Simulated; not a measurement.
**Molecular dynamics of CaHBr**

Input:

```yaml
crystal:
  lattice:
    - [7.87032, 0.0, 0.0]
    - [0.0, 7.87032, 0.0]
    - [0.0, 0.0, 8.06922]
  atoms:
    - { symbol: Ca, position: [0.0, 0.25, 0.14] }
    - { symbol: Ca, position: [0.25, 0.0, 0.86] }
    - { symbol: H, position: [0.0, 0.0, 0.0] }
    - { symbol: H, position: [0.25, 0.25, 0.0] }
    - { symbol: Br, position: [0.0, 0.25, 0.67] }
    - { symbol: Br, position: [0.25, 0.0, 0.33] }
    - { symbol: Ca, position: [0.0, 0.75, 0.14] }
    - { symbol: Ca, position: [0.25, 0.5, 0.86] }
    - { symbol: H, position: [0.0, 0.5, 0.0] }
    - { symbol: H, position: [0.25, 0.75, 0.0] }
    - { symbol: Br, position: [0.0, 0.75, 0.67] }
    - { symbol: Br, position: [0.25, 0.5, 0.33] }
    - { symbol: Ca, position: [0.5, 0.25, 0.14] }
    - { symbol: Ca, position: [0.75, 0.0, 0.86] }
    - { symbol: H, position: [0.5, 0.0, 0.0] }
    - { symbol: H, position: [0.75, 0.25, 0.0] }
    - { symbol: Br, position: [0.5, 0.25, 0.67] }
    - { symbol: Br, position: [0.75, 0.0, 0.33] }
    - { symbol: Ca, position: [0.5, 0.75, 0.14] }
    - { symbol: Ca, position: [0.75, 0.5, 0.86] }
    - { symbol: H, position: [0.5, 0.5, 0.0] }
    - { symbol: H, position: [0.75, 0.75, 0.0] }
    - { symbol: Br, position: [0.5, 0.75, 0.67] }
    - { symbol: Br, position: [0.75, 0.5, 0.33] }
basis:
  ecutwfc: 420.0
kpoints:
  mp_grid: { grid: [1, 1, 1] }
hamiltonian:
  xc: pbe
scf:
  occupations: { method: fermi_dirac, width: 0.05 }
  lower_state_search: "off"
md:
  timestep: 0.75
  n_steps: 370
  ensemble: npt_langevin
  temperature: 1200.0
  initial_velocities: maxwell_boltzmann
  seed: 27965
  friction: 0.02
  pressure: 20.0
  fix_cell: [shape]
```

Run as:

```bash
$ dft run input.yaml --threads 1 --pin off --max-ram 3072MiB --backend cpu --events-out ev --progress --plain --runs-dir out
```

It starts from an unrelaxed structure (largest force component 1.00 eV/Å).

Output, in part (step lines):

```
md step     0: t =     0.00 fs  T =  1150.0 K  F+E_penalty+E_count = -36956.95865329 eV  E_kin = 3.567576 eV  conserved = -36891.64067063 eV  P_inst = 1.1094 GPa  V = 499.8231 Å³  selection 1  (7 SCF iters)
md step     1: t =     0.75 fs  T =  1175.5 K  F+E_penalty+E_count = -36956.92881324 eV  E_kin = 3.646668 eV  conserved = -36891.64078793 eV  P_inst = 1.1419 GPa  V = 499.7084 Å³  selection 1  (7 SCF iters)
md step     2: t =     1.50 fs  T =  1130.7 K  F+E_penalty+E_count = -36956.84140435 eV  E_kin = 3.507739 eV  conserved = -36891.64011616 eV  P_inst = 1.1758 GPa  V = 499.3516 Å³  selection 1  (7 SCF iters)
md step     3: t =     2.25 fs  T =  1033.9 K  F+E_penalty+E_count = -36956.71240644 eV  E_kin = 3.207376 eV  conserved = -36891.63871549 eV  P_inst = 1.2147 GPa  V = 498.7558 Å³  selection 1  (7 SCF iters)
md step     4: t =     3.00 fs  T =   961.3 K  F+E_penalty+E_count = -36956.55767668 eV  E_kin = 2.982090 eV  conserved = -36891.63796775 eV  P_inst = 1.2936 GPa  V = 497.9866 Å³  selection 1  (6 SCF iters)
md step     5: t =     3.75 fs  T =   884.7 K  F+E_penalty+E_count = -36956.38918546 eV  E_kin = 2.744683 eV  conserved = -36891.63725339 eV  P_inst = 1.3882 GPa  V = 497.0428 Å³  selection 1  (5 SCF iters)
md step     6: t =     4.50 fs  T =   849.1 K  F+E_penalty+E_count = -36956.21586869 eV  E_kin = 2.634147 eV  conserved = -36891.63686264 eV  P_inst = 1.5356 GPa  V = 495.7874 Å³  selection 1  (5 SCF iters)
md step     7: t =     5.25 fs  T =   837.0 K  F+E_penalty+E_count = -36956.03637342 eV  E_kin = 2.596560 eV  conserved = -36891.63647453 eV  P_inst = 1.7275 GPa  V = 494.1964 Å³  selection 1  (5 SCF iters)
[... lines left out ...]
```

The steps, from the saved trajectory:

```csv
time (fs),T (K),potential energy less start (eV),conserved less start (meV/atom),P (GPa),volume (Å³)
0.0,1150,0.000,0.00,1.1,499.8
9.0,670,1.430,0.19,2.6,484.2
18.0,1239,1.582,-0.09,6.5,447.9
27.0,1150,4.372,0.04,13.3,406.7
36.0,1195,7.938,0.02,22.1,371.3
45.0,1396,11.461,-0.06,30.2,347.9
54.0,1222,13.873,0.18,33.9,337.2
63.0,1679,13.275,-0.04,34.1,335.4
72.0,1259,12.901,0.02,31.2,341.8
81.0,1112,11.142,0.07,27.3,351.9
90.0,1268,8.249,0.05,22.4,365.0
99.0,1335,7.165,0.01,18.4,380.0
108.0,1436,5.871,-0.05,16.0,389.6
117.0,1134,6.256,-0.01,15.9,390.6
126.0,1094,6.468,-0.11,16.5,388.5
135.0,1084,6.984,-0.05,17.3,384.2
144.0,1106,7.713,0.08,18.8,377.2
153.0,1199,7.713,0.01,20.0,373.5
162.0,1105,8.143,0.11,20.9,371.3
171.0,1286,7.874,0.10,20.5,371.8
180.0,1477,7.344,0.07,19.8,372.7
189.0,1768,7.126,0.04,19.8,374.0
198.0,1646,7.502,0.02,19.0,377.0
207.0,1284,7.755,-0.01,18.3,376.6
216.0,1323,8.001,-0.07,19.2,373.0
225.0,1234,9.190,0.18,20.0,369.9
234.0,1126,8.572,0.01,20.3,368.3
243.0,1116,8.951,-0.08,21.6,367.4
252.0,825,8.767,0.17,20.6,369.3
261.0,832,8.572,0.12,19.8,370.3
270.0,1080,7.513,0.14,19.0,373.6
```

All steps were run. The conserved energy stayed within 0.27 meV per atom of its start (net change 0.23 meV per atom), so the integration is sound. A run of 0.28 ps of so small a system gives no equilibrium averages. Limits of this set-up: coarse k mesh. The cell's volume went from 500 to 373 Å³.

Mean squared displacements from the first frame to the last, about the centre of mass, the cell's change included: Ca 0.52 Å², H 0.21 Å², Br 0.28 Å².

Last frame:

```xyz
24
Lattice="7.1409 0.0000 0.0000 0.0000 7.1409 0.0000 0.0000 0.0000 7.3213" Properties=species:S:1:pos:R:3
Ca -0.017 1.607 1.305
Ca 1.381 -0.081 5.713
H -0.181 -0.227 -0.150
H 1.387 1.607 -0.465
Br -0.519 1.610 4.407
Br 1.851 -0.175 2.405
Ca -0.007 5.049 1.560
Ca 1.454 3.435 5.683
H -0.125 3.888 -0.113
H 1.528 5.134 -0.060
Br -0.373 5.387 4.570
Br 1.586 3.214 2.834
Ca 3.337 1.752 0.706
Ca 5.153 -0.032 6.479
H 3.256 -0.293 0.013
H 5.390 1.954 -0.028
Br 3.443 1.617 5.341
Br 4.690 0.018 2.327
Ca 3.609 5.100 1.193
Ca 5.292 3.448 6.008
H 3.486 3.508 -0.208
H 5.398 5.264 0.129
Br 3.487 5.517 4.923
Br 5.145 3.230 2.448
```

Run time: 9.9 min on 1 thread of Intel(R) Xeon(R) Platinum 8488C (Sapphire Rapids), with other jobs on the host, peak memory 0.61 GiB.
